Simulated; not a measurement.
# Ti2O: magnetic order and moments

The task, for Ti2O: make a base run at the listed cell, then find which magnetic order is lowest, then follow the energy without spin against volume.

Program: an electronic-structure code. Level of theory: DFT PBE, scalar-relativistic, plane waves, PAW. These are calculated values, not measurements.

**1. The starting structure**

Symmetry: P-3m1, No. 164, trigonal system. Conventional cell: a = 2.919 Å, b = 2.919 Å, c = 4.713 Å, α = 90.00°, β = 90.00°, γ = 120.00°. Around Ti (site symmetry 3m) lie 3 O at 2.14 Å. Around O (site symmetry -3m) lie 6 Ti at 2.14 Å.

As a file:

```xyz
3
Lattice="2.9194 0.0000 0.0000 -1.4597 2.5283 0.0000 0.0000 0.0000 4.7130" Properties=species:S:1:pos:R:3 pbc="T T T"
Ti    1.4597    0.8428    1.3137
Ti    0.0000    1.6855    3.3993
O     0.0000    0.0000    0.0000
```

The structure comes from the Crystallography Open Database; it is used as listed.

**2. Quick check of gap, pressure and forces**

Contents of input.yaml:

```yaml
crystal:
  lattice:
    - [2.9193980238, 0.0, 0.0]
    - [-1.4596990119, 2.5282728524, 0.0]
    - [0.0, 0.0, 4.713]
  atoms:
    - { symbol: Ti, position: [0.6666666667, 0.3333333333, 0.27874], spin: 1.0 }
    - { symbol: Ti, position: [0.3333333333, 0.6666666667, 0.72126], spin: 1.0 }
    - { symbol: O, position: [0.0, 0.0, 0.0] }
basis:
  ecutwfc: 420
kpoints:
  mp_grid: { grid: [6, 6, 4] }
hamiltonian:
  xc: pbe
scf:
  occupations: { method: gaussian, width: 0.1 }
output:
  forces: true
  stress: true
  eigenvalues: true
  populations: true
magnetization:
  spin_polarized: true
```

Run with:

```console
$ dft run input.yaml --threads 1 --pin off --max-ram 2560MiB --backend cpu --events-out ev --progress --plain --runs-dir out
```

The program printed, shortened:

```text
Warning: RAYON_NUM_THREADS=1 ignored (pool sized by the plan → 1); use --threads N
[...]
Pseudopotentials: kind: paw
Pseudopotential: Ti, paw, valence charge 12, recommended cutoff 420 eV (normal), Ti.paw
Pseudopotential: O, paw, valence charge 6, recommended cutoff 420 eV (normal), O.paw
Functional definition: PBE
[...]
Crystal: 3 atoms, lattice volume = 34.787 Å³
Basis set: ecut = 420 eV, 687 PW (Γ), exchange–correlation on 40×40×64 points (8 copies of the dense FFT grid, shifted against one another)
Bands: 20, of which v1, the nominal top of the filled ones, is band 15 counted from 1 (14 counted from 0)
Symmetry: 12 space group operations
Space group: P-3m1 (ITA 164), of the structure as read, at distance tolerance 3.3e-5 Å
Magnetic group: BNS 164.85 (UNI 1315), of the structure as read, at distance tolerance 3.3e-5 Å
k-points: 24 of 144
[...]
Starting moments: Σ|m| = 2 μB on 2 of 3 sites
[...]
SCF iter   1: F=—  HF=-5572.787619 eV  |F-HF|=—  |Δ(HF+E_count)|=         —  Δρ=1.03e-1 (↑9.67e-2 ↓1.03e-1)  dr2=2.11e1  dr2_m=8.27e-1  M=0.061 μB ∫|m|=0.250 μB  β_m=0.30  ethr=3.10e-3  ⟨swp⟩=4.5  Hψ=3603  notcnv=0
[...]
SCF iter  11: F=-5569.563888 eV  HF=-5569.563888 eV  |F-HF|=2.40e-10  |Δ(HF+E_count)|=  6.20e-10  Δρ=6.01e-7 (↑6.01e-7 ↓3.89e-7)  dr2=2.89e-10  dr2_m=1.43e-11  M=-0.000 μB ∫|m|=0.000 μB  ethr=3.48e-12  ⟨swp⟩=3.8  Hψ=3354  notcnv=0
[...]
WARN: the starting moments were not kept: the SCF closed with an absolute magnetisation of 4.1e-6 μB, where they sum to 2 μB in size (2 sites). That is at most 0.1 of that sum. Measured as dr2_m measures the in/out step, that magnetisation stands 2.8e-12 eV from none, at or under the [...]
SCF converged after 11 iterations
Magnetization: -0.0000 μB (15.0000 up, 15.0000 down)
Absolute magnetization: 0.0000 μB (∫|ρ↑−ρ↓|, with the PAW one-centre terms)
Spin contamination: 0.0000 ħ² per cell (⟨S²⟩ above its minimum at these occupations)
Per-site moments (μB) at R_I (Å): [(-5.803896959232573e-7, 0.8815129394801346), (-5.803896959115701e-7, 0.8815129394801346), (-6.680332459679781e-7, 0.8815129394801346)]
Free energy (F): -5569.563888 eV
[...]
E sigma→0 (E₀):  -5569.560943 eV
Entropy (-TS):   -0.005889 eV (-1.963 meV/atom)
Fermi energy:    16.272421 eV
[...]
--- Forces (eV/Å), atoms counted from 1 ---
  atom   1  Ti    -0.00000000     0.00000000    -1.03051113
  atom   2  Ti     0.00000000    -0.00000000     1.03051113
  atom   3  O     -0.00000000    -0.00000000     0.00000000
[...]
--- Stress (GPa, compression-positive) ---
       10.179375       0.000000      -0.000000
        0.000000      10.179375       0.000000
       -0.000000       0.000000      15.534742
  P = ⅓ Tr σ = 11.9645 GPa (119.645 kbar)
--- Band table (eV; the first three rows and the last of 48) ---
  k-point 0 ↑: bands = ["-40.9969", "-40.8147", "-17.7455", "-16.9574", "-16.9574", "-16.8550", "-16.8318", "-16.8318", "-4.9530", "8.5270", "10.3662", "10.3662", "12.4062", "15.6849", "16.5073", "16.5871", "16.5871", "17.0707", "17.0707", "17.5064"]
[...]
--- Löwdin populations: 3 sites ---
  site symbol       q [e]    m [muB]
     0     Ti     11.5210    -0.0000
     1     Ti     11.5210    -0.0000
     2      O      6.7175    -0.0000
  spilling = 0.008016 (of n_electrons = 30.000000)
```

Wall time 3.7 s (1 thread of Arm Neoverse V1, shared host); peak memory 0.32 GiB.

Per atom:

| atom | Löwdin electrons |
| --- | --- |
| Ti1 | 11.52 |
| Ti2 | 11.52 |
| O3 | 6.72 |

The Löwdin counts miss 0.24 of the 30 electrons, which the atomic orbitals do not span, so they are no charges.

Read-out: pressure 12.0 GPa, largest force 1.03 eV/Å, gap on this mesh none (metal). The gap decides the next run's mesh: 18×18×10 points.

**3. The base run**

Contents of input.yaml:

```yaml
crystal:
  lattice:
    - [2.9193980238, 0.0, 0.0]
    - [-1.4596990119, 2.5282728524, 0.0]
    - [0.0, 0.0, 4.713]
  atoms:
    - { symbol: Ti, position: [0.6666666667, 0.3333333333, 0.27874] }
    - { symbol: Ti, position: [0.3333333333, 0.6666666667, 0.72126] }
    - { symbol: O, position: [0.0, 0.0, 0.0] }
basis:
  ecutwfc: 420
kpoints:
  mp_grid: { grid: [18, 18, 10] }
hamiltonian:
  xc: pbe
scf:
  occupations: { method: gaussian, width: 0.1 }
output:
  forces: true
  stress: true
  eigenvalues: true
  populations: true
  write_density: true
  write_potential: true
  elf: true
  volumetric_format: npy
```

Run with:

```console
$ dft run input.yaml --threads 1 --pin off --max-ram 2560MiB --backend cpu --events-out ev --progress --plain --runs-dir out
```

The program printed, shortened:

```text
Warning: RAYON_NUM_THREADS=1 ignored (pool sized by the plan → 1); use --threads N
[...]
[... 4 set-up lines as earlier in the session ...]
[...]
Crystal: 3 atoms, lattice volume = 34.787 Å³
Basis set: ecut = 420 eV, 687 PW (Γ), exchange–correlation on 40×40×64 points (8 copies of the dense FFT grid, shifted against one another)
Bands: 19, of which v1, the nominal top of the filled ones, is band 15 counted from 1 (14 counted from 0)
[... 2 set-up lines as earlier in the session ...]
k-points: 330 of 3240
[...]
SCF iter   1: F=—  HF=-5569.578736 eV  |F-HF|=—  |Δ(HF+E_count)|=         —  Δρ=7.63e-3  dr2=2.38e-2  ethr=1.77e-3  ⟨swp⟩=4.2  Hψ=23480  notcnv=0
[...]
Free energy (F): -5569.573770 eV
[...]
E sigma→0 (E₀):  -5569.571679 eV
Entropy (-TS):   -0.004181 eV (-1.394 meV/atom)
Fermi energy:    16.158092 eV
[...]
--- Forces (eV/Å), atoms counted from 1 ---
  atom   1  Ti    -0.00000000     0.00000000    -1.10790024
  atom   2  Ti     0.00000000    -0.00000000     1.10790024
  atom   3  O      0.00000000    -0.00000000     0.00000000
[...]
--- Stress (GPa, compression-positive) ---
        9.893426       0.000000      -0.000000
       -0.000000       9.893426       0.000000
       -0.000000       0.000000      15.893700
  P = ⅓ Tr σ = 11.8935 GPa (118.935 kbar)
--- Band table (eV; the first three rows and the last of 330) ---
  k-point 0: bands = ["-40.9989", "-40.8168", "-17.7411", "-16.9625", "-16.9625", "-16.8506", "-16.8369", "-16.8369", "-4.9511", "8.5262", "10.3681", "10.3681", "12.4045", "15.6859", "16.5097", "16.5837", "16.5837", "17.0673", "17.0673"]
[...]
--- Löwdin populations: 3 sites ---
  site symbol       q [e]
     0     Ti     11.5212
     1     Ti     11.5212
     2      O      6.7171
  spilling = 0.008014 (of n_electrons = 30.000000)
```

Run time: 15 s. Hardware: 1 thread of Arm Neoverse V1, shared host; peak memory 0.44 GiB.

By site:

| atom | Löwdin electrons |
| --- | --- |
| Ti1 | 11.52 |
| Ti2 | 11.52 |
| O3 | 6.72 |

The Löwdin counts miss 0.24 of the 30 electrons, which the atomic orbitals do not span, so they are no charges.

Density in a lattice plane of the grid's cell (edges 2.92 and 4.71 Å, at 0.000 of the third edge), which holds O.

Ten even steps from ' ' (0.15 e/Å³) to '@' (7.65 e/Å³):
```
%%##==..              ..==##
==--::..              ..::--
....                      ..
                            
                            
                            
                            
                            
                            
                            
                            
                            
                            
                            
                            
                            
....                      ..
==--::..              ..::--
%%##==..              ..==##
@@%%++::              ::++%%
```
Columns run along the first of these edges and rows up along the second, over one cell in 14 and 20 even steps from the bottom left corner. Atoms in the plane (fractional): O at (0.00, 0.00).

ELF in the same plane.

Ten even steps from ' ' (0.06) to '@' (0.80):
```
++##@@@@##--      --##@@@@##
@@@@@@%%++..      ..++%%@@@@
@@@@%%++..          ..++%%@@
**++--..    ......    ..--++
::..      ..::--::..      ..
....      ..------..      ..
----::......::::::......::--
++++==--::..........::--==++
####**++--::......::--++**##
%%%%##**==--::::::--==**##%%
####**++--::......::--++**##
++++==--::..........::--==++
----::......::::::......::--
....      ..------..      ..
::..      ..::--::..      ..
**++--..    ......    ..--++
@@@@%%++..          ..++%%@@
@@@@@@%%++..      ..++%%@@@@
++##@@@@##--      --##@@@@##
::++@@@@%%==..  ..==%%@@@@++
```
Columns run along the first of these edges and rows up along the second, over one cell in 14 and 20 even steps from the bottom left corner. Atoms in the plane (fractional): O at (0.00, 0.00).

Both are smooth fields of the valence electrons: close to the nuclei they are not physical.

Outside the cores ELF peaks at 0.86 between the atoms, 1.7 Å from Ti; 0.82 in the shell around O, 0.6 Å from O.

This run gives -1856.5239 eV/atom at zero smearing, pressure 11.89 GPa, largest force 1.108 eV/Å and no gap on the mesh.

**4. Start: large parallel starting moments**

Contents of input.yaml:

```yaml
crystal:
  lattice:
    - [2.9193980238, 0.0, 0.0]
    - [-1.4596990119, 2.5282728524, 0.0]
    - [0.0, 0.0, 4.713]
  atoms:
    - { symbol: Ti, position: [0.6666666667, 0.3333333333, 0.27874], spin: 2.5 }
    - { symbol: Ti, position: [0.3333333333, 0.6666666667, 0.72126], spin: 2.5 }
    - { symbol: O, position: [0.0, 0.0, 0.0] }
basis:
  ecutwfc: 420
kpoints:
  mp_grid: { grid: [18, 18, 10] }
hamiltonian:
  xc: pbe
scf:
  occupations: { method: gaussian, width: 0.1 }
  lower_state_search: "off"
output:
  forces: true
  stress: true
  eigenvalues: true
  populations: true
magnetization:
  spin_polarized: true
```

Run with:

```console
$ dft run input.yaml --threads 1 --pin off --max-ram 2560MiB --backend cpu --events-out ev --progress --plain --runs-dir out
```

The program printed, shortened:

```text
Warning: RAYON_NUM_THREADS=1 ignored (pool sized by the plan → 1); use --threads N
[...]
[... 4 set-up lines as earlier in the session ...]
[...]
Crystal: 3 atoms, lattice volume = 34.787 Å³
Basis set: ecut = 420 eV, 687 PW (Γ), exchange–correlation on 40×40×64 points (8 copies of the dense FFT grid, shifted against one another)
Bands: 22, of which v1, the nominal top of the filled ones, is band 15 counted from 1 (14 counted from 0)
[... 2 set-up lines as earlier in the session ...]
Magnetic group: BNS 164.85 (UNI 1315), of the structure as read, at distance tolerance 3.3e-5 Å
k-points: 330 of 3240
[...]
Starting moments: Σ|m| = 5 μB on 2 of 3 sites
[...]
WARN: the starting moments were not kept: the SCF closed with an absolute magnetisation of 2.8e-6 μB, where they sum to 5 μB in size (2 sites). That is at most 0.1 of that sum. Measured as dr2_m measures the in/out step, that magnetisation stands 1.0e-12 eV from none, at or under the [...]
Absolute magnetization: 0.0000 μB (∫|ρ↑−ρ↓|, with the PAW one-centre terms)
Spin contamination: 0.0000 ħ² per cell (⟨S²⟩ above its minimum at these occupations)
Per-site moments (μB) at R_I (Å): [(3.066064598079914e-7, 0.8815129394801346), (3.066064598503231e-7, 0.8815129394801346), (6.1085722776945425e-9, 0.8815129394801346)]
Free energy (F): -5569.573770 eV
[...]
E sigma→0 (E₀):  -5569.571679 eV
Entropy (-TS):   -0.004181 eV (-1.394 meV/atom)
Fermi energy:    16.158099 eV
[...]
--- Forces (eV/Å), atoms counted from 1 ---
  atom   1  Ti    -0.00000000     0.00000000    -1.10789767
  atom   2  Ti     0.00000000    -0.00000000     1.10789767
  atom   3  O     -0.00000000    -0.00000000     0.00000000
[...]
--- Stress (GPa, compression-positive) ---
        9.893368      -0.000000      -0.000000
        0.000000       9.893368       0.000000
       -0.000000       0.000000      15.893662
  P = ⅓ Tr σ = 11.8935 GPa (118.935 kbar)
--- Band table (eV; the first three rows and the last of 660) ---
[... band rows left out ...]
[...]
--- Löwdin populations: 3 sites ---
  site symbol       q [e]    m [muB]
     0     Ti     11.5212     0.0000
     1     Ti     11.5212     0.0000
     2      O      6.7171     0.0000
  spilling = 0.008014 (of n_electrons = 30.000000)
```

It took 57 s on 1 thread of Arm Neoverse V1, shared host; peak memory 0.58 GiB.

This run gives -1856.5239 eV/atom at zero smearing, pressure 11.89 GPa, largest force 1.108 eV/Å and no gap on the mesh. The moments have vanished. The log warns that the starting moments were lost.

**5. Magnetic start: antiferromagnetic in the cell, signs +-**

Changes to input.yaml since step 4:

```diff
@@ -6,4 +6,4 @@
   atoms:
-    - { symbol: Ti, position: [0.6666666667, 0.3333333333, 0.27874], spin: 2.5 }
-    - { symbol: Ti, position: [0.3333333333, 0.6666666667, 0.72126], spin: 2.5 }
+    - { symbol: Ti, position: [0.6666666667, 0.3333333333, 0.27874], spin: 1.0 }
+    - { symbol: Ti, position: [0.3333333333, 0.6666666667, 0.72126], spin: -1.0 }
     - { symbol: O, position: [0.0, 0.0, 0.0] }
```

Run with:

```console
$ dft run input.yaml --threads 1 --pin off --max-ram 2560MiB --backend cpu --events-out ev --progress --plain --runs-dir out
```

The program printed, shortened:

```text
Warning: RAYON_NUM_THREADS=1 ignored (pool sized by the plan → 1); use --threads N
[...]
[... 4 set-up lines as earlier in the session ...]
[...]
Crystal: 3 atoms, lattice volume = 34.787 Å³
Basis set: ecut = 420 eV, 687 PW (Γ), exchange–correlation on 40×40×64 points (8 copies of the dense FFT grid, shifted against one another)
Bands: 20, of which v1, the nominal top of the filled ones, is band 15 counted from 1 (14 counted from 0)
Symmetry: 6 space group operations
Space group: P3m1 (ITA 156), of the structure as read, at distance tolerance 3.3e-5 Å
Magnetic group: BNS 164.87 (UNI 1317), of the structure as read, at distance tolerance 3.3e-5 Å
k-points: 330 of 3240 (time reversal used)
[...]
Starting moments: Σ|m| = 2 μB on 2 of 3 sites
Starting magnetic order: antiferromagnet; an inversion exchanges its spin sublattices: spin-degenerate at every k-point
[...]
WARN: the starting moments were not kept: the SCF closed with an absolute magnetisation of 8.2e-6 μB, where they sum to 2 μB in size (2 sites). That is at most 0.1 of that sum. Measured as dr2_m measures the in/out step, that magnetisation stands 1.2e-11 eV from none, at or under the [...]
Absolute magnetization: 0.0000 μB (∫|ρ↑−ρ↓|, with the PAW one-centre terms)
Spin contamination: 0.0000 ħ² per cell (⟨S²⟩ above its minimum at these occupations)
Per-site moments (μB) at R_I (Å): [(-1.9072563623830097e-6, 0.8815129394801346), (2.234472715005264e-6, 0.8815129394801346), (-1.2758980695347198e-7, 0.8815129394801346)]
Free energy (F): -5569.573770 eV
[...]
E sigma→0 (E₀):  -5569.571679 eV
Entropy (-TS):   -0.004181 eV (-1.394 meV/atom)
Fermi energy:    16.158099 eV
[...]
--- Forces (eV/Å), atoms counted from 1 ---
  atom   1  Ti    -0.00000000     0.00000000    -1.10783522
  atom   2  Ti     0.00000000    -0.00000000     1.10795852
  atom   3  O      0.00000000     0.00000000     0.00010057
[...]
--- Stress (GPa, compression-positive) ---
        9.893379       0.000000      -0.000000
        0.000000       9.893379       0.000000
       -0.000000       0.000000      15.893651
  P = ⅓ Tr σ = 11.8935 GPa (118.935 kbar)
--- Band table (eV; the first three rows and the last of 660) ---
[... band rows left out ...]
[...]
--- Löwdin populations: 3 sites ---
  site symbol       q [e]    m [muB]
     0     Ti     11.5212    -0.0000
     1     Ti     11.5213     0.0000
     2      O      6.7171    -0.0000
  spilling = 0.008014 (of n_electrons = 30.000000)
```

It took 2 min on 1 thread of Arm Neoverse V1, shared host; peak memory 0.67 GiB.

Read-out: -1856.5239 eV/atom at zero smearing, pressure 11.89 GPa, largest force 1.108 eV/Å and no gap on the mesh. The moments have vanished. The log warns that the starting moments were lost.

**6. The magnetic starts in order of energy**

All runs keep the base geometry. Signs run over the atoms with starting moments. Energies are extrapolated to zero smearing. The moments by site are integrated in spheres around the atoms, sized by the neighbour distance.

| start | ends | energy above the lowest (meV/atom) | site moments (μB) | gap on the mesh (eV) | pressure (GPa) | CPU time |
| --- | --- | --- | --- | --- | --- | --- |
| no spin | non-magnetic (imposed) | 0.00 | none | metal | 11.9 | 15 s |
| large parallel starting moments | non-magnetic | 0.00 | none over 0.05 | metal | 11.9 | 57 s |
| antiferromagnetic in the cell, signs +- | non-magnetic | 0.00 | none over 0.05 | metal | 11.9 | 2 min |

**7. V/V0 = 1.06, start: no spin polarisation**

Contents of input.yaml:

```yaml
crystal:
  lattice:
    - [2.9766556588, 0.0, 0.0]
    - [-1.4883278294, 2.5778594189, 0.0]
    - [0.0, 0.0, 4.8054352321]
  atoms:
    - { symbol: Ti, position: [0.6666666667, 0.3333333333, 0.27874] }
    - { symbol: Ti, position: [0.3333333333, 0.6666666667, 0.72126] }
    - { symbol: O, position: [0.0, 0.0, 0.0] }
basis:
  ecutwfc: 420
kpoints:
  mp_grid: { grid: [18, 18, 10] }
hamiltonian:
  xc: pbe
scf:
  occupations: { method: gaussian, width: 0.1 }
  lower_state_search: "off"
output:
  forces: true
  stress: true
  eigenvalues: true
```

Run with:

```console
$ dft run input.yaml --threads 1 --pin off --max-ram 2560MiB --backend cpu --events-out ev --progress --plain --runs-dir out
```

The program printed, shortened:

```text
Warning: RAYON_NUM_THREADS=1 ignored (pool sized by the plan → 1); use --threads N
[...]
[... 4 set-up lines as earlier in the session ...]
[...]
Crystal: 3 atoms, lattice volume = 36.874 Å³
Basis set: ecut = 420 eV, 701 PW (Γ), exchange–correlation on 40×40×72 points (8 copies of the dense FFT grid, shifted against one another)
Bands: 19, of which v1, the nominal top of the filled ones, is band 15 counted from 1 (14 counted from 0)
[... 2 set-up lines as earlier in the session ...]
k-points: 330 of 3240
[...]
SCF iter   1: F=—  HF=-5569.650076 eV  |F-HF|=—  |Δ(HF+E_count)|=         —  Δρ=6.52e-3  dr2=1.73e-2  ethr=1.77e-3  ⟨swp⟩=4.2  Hψ=23296  notcnv=0
[...]
SCF iter   7: F=-5569.646981 eV  HF=-5569.646981 eV  |F-HF|=2.55e-9  |Δ(HF+E_count)|=   6.26e-8  Δρ=6.79e-6  dr2=1.18e-8  ethr=3.33e-10  ⟨swp⟩=5.0  Hψ=24883  notcnv=0
[...]
SCF converged after 7 iterations
Free energy (F): -5569.646981 eV
[...]
E sigma→0 (E₀):  -5569.644750 eV
Entropy (-TS):   -0.004463 eV (-1.488 meV/atom)
Fermi energy:    15.125163 eV
[...]
--- Forces (eV/Å), atoms counted from 1 ---
  atom   1  Ti    -0.00000000     0.00000000    -1.05296511
  atom   2  Ti     0.00000000    -0.00000000     1.05296511
  atom   3  O      0.00000000     0.00000000     0.00000000
[...]
--- Stress (GPa, compression-positive) ---
       -1.651501      -0.000000      -0.000000
       -0.000000      -1.651501      -0.000000
       -0.000000      -0.000000       3.112936
  P = ⅓ Tr σ = -0.0634 GPa (-0.634 kbar)
--- Band table (eV; the first three rows and the last of 330) ---
  k-point 0: bands = ["-42.1351", "-41.9910", "-18.7768", "-18.1437", "-18.1437", "-18.0471", "-18.0372", "-18.0372", "-5.6882", "7.7964", "9.5928", "9.5928", "11.2999", "14.6612", "15.4539", "15.5177", "15.5177", "15.9610", "15.9610"]
[...]
```

Run time: 12 s. Hardware: 1 thread of Arm Neoverse V1, shared host; peak memory 0.46 GiB.

Result: -1856.5482 eV/atom at zero smearing, pressure -0.06 GPa, largest force 1.053 eV/Å and no gap on the mesh.

(Continued in part 2 of 2.)
